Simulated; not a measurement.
# BI3: single points with varied inputs

How do the results and run time of BI3 respond when the settings are drawn wide?

Method: the settings change from run to run; program: unnamed code, Gaussian basis.

## 1. The geometry

The geometry comes from an earlier relaxation with PBE0-D4 in a triple-zeta def2 set; it is a stationary point. I takes a core potential in def2 sets; no spin-orbit term is included.

4 atoms, charge 0, spin multiplicity 1.

Atoms are counted from 1 here; the program's logs count them from 0.

Bond lengths: I1–B2 2.110 Å, B2–I3 2.110 Å, B2–I4 2.110 Å. Angles: I1–B2–I3 120.0°, I1–B2–I4 120.0°, I3–B2–I4 120.0°.

## 2. revPBE/def2-TZVPP

Set apart from the defaults: unrestricted orbitals, D4 dispersion, relativity set to none.

The input, in.yaml:

```yaml
crystal:
  periodic: [false, false, false]
  atoms:
    - {symbol: I, position_ang: [-1.308549, -0.295243, 1.615582]}
    - {symbol: B, position_ang: [0.013880, -0.015065, -0.005073]}
    - {symbol: I, position_ang: [1.876796, -1.006290, -0.030287]}
    - {symbol: I, position_ang: [-0.526527, 1.256298, -1.600523]}
basis:
  gaussian: {orbitals: def2-TZVPP}
magnetization: {spin_polarized: true, initial_magnetization: 0}
hamiltonian: {xc: {name: revPBE}, dispersion: d4, pseudopotentials: {relativity: none}}
```

Run with:

```
> dft run in.yaml --threads 4 --pin off --events-out ev --progress --plain --max-ram 10444MiB
```

Standard output:

```text
Functional definition: revPBE
  name "revPBE"
  cite "Zhang & Yang, Phys. Rev. Lett. 80, 890 (1998) doi:10.1103/PhysRevLett.80.890"
  cite "Perdew, Burke & Ernzerhof, Phys. Rev. Lett. 77, 3865 (1996) doi:10.1103/PhysRevLett.77.3865"
  parameter kappa = 1.245
  parameter beta = 0.06672455060314922
  exchange = pbe_x(kappa = kappa, mu = beta*pi^2/3)
  correlation = pbe_c(beta = beta)
1270 factors; their error is unknown
mean field evaluation 1: about -24982.0547 eV, gradient 2.4e1 eV
mean field evaluation 2: about -24967.1252 eV, gradient 6.0e1 eV
mean field evaluation 4: about -24984.8253 eV, gradient 2.4e0 eV
mean field evaluation 8: about -24984.8603 eV, gradient 7.9e-3 eV
mean field evaluation 16: about -24984.8415 eV, gradient 8.0e-5 eV
mean field -24984.84145324 eV, -918.1759880727 hartree, gradient 8.1e-6 eV, S^2 0.000000; 0 other end points of the search recorded, 0 dependent functions left out
reference -24984.84149397 eV, -918.1759895694 hartree; 40, 40 occupied and 141, 141 virtual orbitals, 1270 factors
Total energy: -24985.30143143 eV, -918.1928919596 hartree
```

Wall time 1.4 s (4 threads of Intel Xeon 6975P-C, shared host).

⟨S²⟩ 0.000.

## 3. PBE-QIDH/def2-TZVP

This run has charge +1, multiplicity 2.

Edit in.yaml of step 2 so:

```diff
@@ -8,4 +8,6 @@
 basis:
-  gaussian: {orbitals: def2-TZVPP}
-magnetization: {spin_polarized: true, initial_magnetization: 0}
-hamiltonian: {xc: {name: revPBE}, dispersion: d4, pseudopotentials: {relativity: none}}
+  gaussian: {orbitals: def2-TZVP}
+total_charge: 1
+magnetization: {spin_polarized: true, initial_magnetization: 1}
+hamiltonian: {xc: {name: PBE-QIDH}}
+output: {forces: true}
```

Launched as before.

Standard output, shortened:

```text
Functional definition: PBE-QIDH
  name "PBE-QIDH"
  cite "Brémond, Sancho-García, Pérez-Jiménez & Adamo, J. Chem. Phys. 141, 031101 (2014) doi:10.1063/1.4890314"
  cite "Perdew, Burke & Ernzerhof, Phys. Rev. Lett. 77, 3865 (1996) doi:10.1103/PhysRevLett.77.3865"
[...]
1642 factors; integrals over basis functions are off by at most 1.1e-3 eV
[...]
mean field -24943.97740917 eV, -916.6742621519 hartree, gradient 2.0e-6 eV, S^2 0.761387; 6 other end points of the search recorded, 0 dependent functions left out
13 core orbitals not correlated: weight in the atoms' cores, before any rotation towards them, 1.000 or more for the frozen orbitals, at most 0.000 for the correlated occupied ones
reference -24943.97742040 eV, -916.6742625646 hartree; 27, 26 occupied and 141, 142 virtual orbitals, 1642 factors
second order -47.15102650 eV of doubles, -0.00000000 eV of singles
[...]
Total energy: -24959.69442924 eV, -917.2518519859 hartree
Atom 0 at    -1.308549    -0.295243     1.615582 Å, force     0.696352    -0.026362    -0.570091 eV/Å
Atom 1 at     0.013880    -0.015065    -0.005073 Å, force    -0.237435     0.126333     0.003212 eV/Å
Atom 2 at     1.876796    -1.006290    -0.030287 Å, force    -0.881707     0.469142     0.011933 eV/Å
Atom 3 at    -0.526527     1.256298    -1.600523 Å, force     0.422790    -0.569112     0.554946 eV/Å
Dipole moment:    -0.010064     0.005355     0.000136 e Å
```

Run time: 25 s. Hardware: 4 threads of Intel Xeon 6975P-C, shared host; peak memory 1.1 GiB.

Largest force 0.999 eV/Å, ⟨S²⟩ 0.761.

## 4. wPBEh/def2-TZVPP

Set apart from the defaults: a grid of angular degree 23, finite nuclei.

Edit in.yaml of step 3 so:

```diff
@@ -8,6 +8,3 @@
 basis:
-  gaussian: {orbitals: def2-TZVP}
-total_charge: 1
-magnetization: {spin_polarized: true, initial_magnetization: 1}
-hamiltonian: {xc: {name: PBE-QIDH}}
-output: {forces: true}
+  gaussian: {orbitals: def2-TZVPP, final_grid: {core_spheres: 8, valence_spheres: 7, degree: 23}, nuclear_model: gaussian}
+hamiltonian: {xc: {name: wPBEh}}
```

Launched as before.

Standard output, shortened:

```text
Functional definition: wPBEh
  name "wPBEh"
  cite "Heyd, Scuseria & Ernzerhof, J. Chem. Phys. 118, 8207 (2003) doi:10.1063/1.1564060"
  cite "Krukau, Vydrov, Izmaylov & Scuseria, J. Chem. Phys. 125, 224106 (2006) doi:10.1063/1.2404663"
  cite "Heyd & Scuseria, J. Chem. Phys. 120, 7274 (2004) doi:10.1063/1.1668634"
  cite "Ernzerhof & Perdew, J. Chem. Phys. 109, 3313 (1998) doi:10.1063/1.476928"
  cite "Perdew, Burke & Ernzerhof, Phys. Rev. Lett. 77, 3865 (1996) doi:10.1103/PhysRevLett.77.3865"
  parent pbe
[...]
1423 factors; their error is unknown
76 factors; integrals over basis functions are off by at most 1.1e-6 eV
[...]
mean field -24981.80318258 eV, -918.0643336856 hartree, gradient 7.2e-6 eV, S^2 0.000000; 0 other end points of the search recorded, 0 dependent functions left out
reference -24981.80321373 eV, -918.0643348302 hartree; 40, 40 occupied and 141, 141 virtual orbitals, 1423 factors
Total energy: -24981.80321373 eV, -918.0643348302 hartree
```

It took 1.1 s on 4 threads of Intel Xeon 6975P-C, shared host; peak memory 0.45 GiB.

## 5. PBE0/def2-SVPD

This run has multiplicity 3, restricted open-shell orbitals, high accuracy.

Edit in.yaml of step 4 so:

```diff
@@ -8,3 +8,5 @@
 basis:
-  gaussian: {orbitals: def2-TZVPP, final_grid: {core_spheres: 8, valence_spheres: 7, degree: 23}, nuclear_model: gaussian}
-hamiltonian: {xc: {name: wPBEh}}
+  gaussian: {orbitals: def2-SVPD}
+magnetization: {spin_polarized: false, initial_magnetization: 2}
+hamiltonian: {xc: {name: PBE0}}
+accuracy: high
```

Same command.

Standard output, shortened:

```text
Functional definition: PBE0
  name "PBE0"
  cite "Adamo & Barone, J. Chem. Phys. 110, 6158 (1999) doi:10.1063/1.478522"
  cite "Perdew, Burke & Ernzerhof, Phys. Rev. Lett. 77, 3865 (1996) doi:10.1103/PhysRevLett.77.3865"
  parent pbe
[...]
2860 factors; integrals over basis functions are off by at most 3.3e-9 eV
[...]
mean field -24977.16477526 eV, -917.8938753603 hartree, gradient 7.3e-8 eV, S^2 2.000000; 10 other end points of the search recorded, 0 dependent functions left out
reference -24977.16477860 eV, -917.8938754833 hartree; 41, 39 occupied and 84, 86 virtual orbitals, 2860 factors
Total energy: -24977.16477860 eV, -917.8938754833 hartree
```

Wall time 17 s (4 threads of Intel Xeon 6975P-C, shared host); peak memory 0.95 GiB.

## 6. SPW92/STO-3G

This run has a point charge of 2.00 e beside it, high accuracy.

Edit in.yaml of step 5 so:

```diff
@@ -8,5 +8,5 @@
 basis:
-  gaussian: {orbitals: def2-SVPD}
-magnetization: {spin_polarized: false, initial_magnetization: 2}
-hamiltonian: {xc: {name: PBE0}}
+  gaussian: {orbitals: STO-3G, point_charges: [{charge: 2.00, position_ang: [5.407, 0.905, 0.338]}]}
+hamiltonian: {xc: {name: SPW92}}
 accuracy: high
+output: {forces: true}
```

Launched as before.

Standard output, shortened:

```text
Functional definition: SPW92
  name "SPW92"
  cite "Dirac, Proc. Camb. Phil. Soc. 26, 376 (1930) doi:10.1017/S0305004100016108"
  cite "Slater, Phys. Rev. 81, 385 (1951) doi:10.1103/PhysRev.81.385"
  cite "Perdew & Wang, Phys. Rev. B 45, 13244 (1992) doi:10.1103/PhysRevB.45.13244"
[...]
1190 factors; integrals over basis functions are off by at most 2.2e-8 eV
[...]
mean field -559587.84634051 eV, -20564.4740507482 hartree, gradient 4.5e-8 eV, S^2 0.000000; 0 other end points of the search recorded, 0 dependent functions left out
[...]
reference -559587.84634263 eV, -20564.4740508261 hartree; 82, 82 occupied and 4, 4 virtual orbitals, 1190 factors
Total energy: -559587.84634263 eV, -20564.4740508261 hartree
Atom 0 at    -1.308549    -0.295243     1.615582 Å, force     0.502504     0.025116    -0.500232 eV/Å
Atom 1 at     0.013880    -0.015065    -0.005073 Å, force    -1.433271     0.507335     0.178609 eV/Å
Atom 2 at     1.876796    -1.006290    -0.030287 Å, force     0.860724    -0.063873     0.036008 eV/Å
Atom 3 at    -0.526527     1.256298    -1.600523 Å, force     0.245694    -0.309444     0.325021 eV/Å
Dipole moment:    -0.473659     0.152573     0.044083 e Å
```

Run time: 1.4 s. Hardware: 4 threads of Intel Xeon 6975P-C, shared host.

Largest force 1.531 eV/Å, dipole 2.40 D.

## 7. MP2/x2c-TZVPPall

Options: charge +1, multiplicity 2, restricted open-shell orbitals, atoms shaken by 0.08 Å, a grid of angular degree 47.

The input, in.yaml:

```yaml
crystal:
  periodic: [false, false, false]
  atoms:
    - {symbol: I, position_ang: [-1.352759, -0.364003, 1.637129]}
    - {symbol: B, position_ang: [-0.035494, 0.039590, -0.003392]}
    - {symbol: I, position_ang: [1.877992, -1.046699, 0.012632]}
    - {symbol: I, position_ang: [-0.489688, 1.193699, -1.683563]}
basis:
  gaussian: {orbitals: x2c-TZVPPall, final_grid: {core_spheres: 20, valence_spheres: 16, degree: 47}}
total_charge: 1
magnetization: {spin_polarized: false, initial_magnetization: 1}
hamiltonian: {xc: {name: HF}}
correlation: {method: mp2}
```

The command is unchanged.

Standard output, shortened:

```text
Functional definition: HF
  name "HF"
  cite "Fock, Z. Phys. 61, 126 (1930) doi:10.1007/BF01340294"
  parent pbe
[...]
2012 factors; integrals over basis functions are off by at most 1.2e-3 eV
[...]
mean field -581317.72153640 eV, -21363.0322351590 hartree, gradient 2.3e-6 eV, S^2 0.750000; 8 other end points of the search recorded, 0 dependent functions left out
[...]
55 core orbitals not correlated: weight in the atoms' cores, before any rotation towards them, 1.000 or more for the frozen orbitals, at most 0.000 for the correlated occupied ones
reference -581317.72153640 eV, -21363.0322351590 hartree; 27, 26 occupied and 129, 130 virtual orbitals, 2012 factors
second order -43.53684711 eV of doubles, -0.07522778 eV of singles
Total energy: -581361.33361130 eV, -21364.6349493500 hartree
Relativity: scalar
```

Run time: 95 s. Hardware: 4 threads of Intel Xeon 6975P-C, shared host; peak memory 1.9 GiB.

## 8. wB97M-V/def2-SVP

The input, in.yaml:

```yaml
crystal:
  periodic: [false, false, false]
  atoms:
    - {symbol: I, position_ang: [-1.308549, -0.295243, 1.615582]}
    - {symbol: B, position_ang: [0.013880, -0.015065, -0.005073]}
    - {symbol: I, position_ang: [1.876796, -1.006290, -0.030287]}
    - {symbol: I, position_ang: [-0.526527, 1.256298, -1.600523]}
basis:
  gaussian: {orbitals: def2-SVP}
hamiltonian: {xc: {name: wB97M-V}}
```

Launched as before.

Standard output, shortened:

```text
Functional definition: wB97M-V
  name "wB97M-V"
  cite "Mardirossian & Head-Gordon, J. Chem. Phys. 144, 214110 (2016) doi:10.1063/1.4952647"
  cite "Becke, J. Chem. Phys. 107, 8554 (1997) doi:10.1063/1.475007"
  cite "Vydrov & Van Voorhis, J. Chem. Phys. 133, 244103 (2010) doi:10.1063/1.3521275"
  # Of w^i u^j: cxij and so on, Table III.
[...]
  gx(w, u) = 1 - cx + cx01*u + cx10*w
  gss(w, u) = css00 + css04*u^4 + css10*w + css20*w^2 + css43*w^4*u^3
  gos(w, u) = cos00 + cos10*w + (cos20 + cos21*u)*w^2 + (cos60 + cos61*u)*w^6
[...]
      + integral(e_c_pw_mod_opposite_spin*gos(b97_w_opposite, b97_u_opposite)) + vv10(b, c)
1146 factors; integrals over basis functions are off by at most 4.4e-4 eV
237 factors; integrals over basis functions are off by at most 5.3e-6 eV
[...]
mean field -24978.49338013 eV, -917.9427006888 hartree, gradient 5.8e-5 eV, S^2 0.000000; 0 other end points of the search recorded, 0 dependent functions left out
reference -24978.49341469 eV, -917.9427019588 hartree; 40, 40 occupied and 52, 52 virtual orbitals, 1146 factors
Total energy: -24978.49341469 eV, -917.9427019588 hartree
```

It took 2.7 s on 4 threads of Intel Xeon 6975P-C, shared host.

## 9. SVWN5/STO-3G

Set apart from the defaults: a grid of angular degree 23.

Edit in.yaml of step 8 so:

```diff
@@ -8,3 +8,4 @@
 basis:
-  gaussian: {orbitals: def2-SVP}
-hamiltonian: {xc: {name: wB97M-V}}
+  gaussian: {orbitals: STO-3G, final_grid: {core_spheres: 8, valence_spheres: 7, degree: 23}}
+hamiltonian: {xc: {name: SVWN5}}
+output: {forces: true}
```

Launched as before.

Standard output, shortened:

```text
Functional definition: SVWN5
  name "SVWN5"
  cite "Dirac, Proc. Camb. Phil. Soc. 26, 376 (1930) doi:10.1017/S0305004100016108"
  cite "Slater, Phys. Rev. 81, 385 (1951) doi:10.1103/PhysRev.81.385"
  cite "Vosko, Wilk & Nusair, Can. J. Phys. 58, 1200 (1980) doi:10.1139/p80-159"
[...]
931 factors; integrals over basis functions are off by at most 2.6e-5 eV
[...]
mean field -559589.39121675 eV, -20564.5308239029 hartree, gradient 1.3e-6 eV, S^2 0.000000; 0 other end points of the search recorded, 0 dependent functions left out
[...]
reference -559589.39124689 eV, -20564.5308250107 hartree; 82, 82 occupied and 4, 4 virtual orbitals, 931 factors
Total energy: -559589.39124689 eV, -20564.5308250107 hartree
Atom 0 at    -1.308549    -0.295243     1.615582 Å, force     0.142804     0.032442    -0.178569 eV/Å
Atom 1 at     0.013880    -0.015065    -0.005073 Å, force     0.006116    -0.003257    -0.000085 eV/Å
Atom 2 at     1.876796    -1.006290    -0.030287 Å, force    -0.205539     0.109365     0.002782 eV/Å
Atom 3 at    -0.526527     1.256298    -1.600523 Å, force     0.056619    -0.138550     0.175871 eV/Å
Dipole moment:     0.000023    -0.000012    -0.000000 e Å
```

It took 0.5 s on 4 threads of Intel Xeon 6975P-C, shared host.

Largest force 0.233 eV/Å, dipole 0.00 D.

## 10. All runs side by side

| level | charge | multiplicity | geometry | functions | energy (eV) | time |
| --- | --- | --- | --- | --- | --- | --- |
| revPBE/def2-TZVPP | 0 | 1 | relaxed | 181 | -24985.301 | 1.4 s |
| PBE-QIDH/def2-TZVP | 1 | 2 | relaxed | 181 | -24959.694 | 25 s |
| wPBEh/def2-TZVPP | 0 | 1 | relaxed | 181 | -24981.803 | 1.1 s |
| PBE0/def2-SVPD | 0 | 3 | relaxed | 125 | -24977.165 | 17 s |
| SPW92/STO-3G | 0 | 1 | relaxed, point charge | 86 | -559587.846 | 1.4 s |
| MP2/x2c-TZVPPall | 1 | 2 | shaken | 211 | -581361.334 | 95 s |
| wB97M-V/def2-SVP | 0 | 1 | relaxed | 92 | -24978.493 | 2.7 s |
| SVWN5/STO-3G | 0 | 1 | relaxed | 86 | -559589.391 | 0.5 s |

## 11. Summary of results

```
                                         quantity                   value
                                             runs                       8
                                         quickest     SVWN5/STO-3G, 0.5 s
                                          slowest  MP2/x2c-TZVPPall, 95 s
spread of total energies, same state and geometry             534610.9 eV
```

MP2/x2c-TZVPPall took 190 times as long as SVWN5/STO-3G. The jobs differ in tasks and options as well as level. The totals spread over 534611 eV; they can't be compared across methods or bases. At the PBE0-D4/def2-TZVP geometry and in the same state, runs without warnings or point charges leave forces up to 0.23 eV/Å (SVWN5/STO-3G).
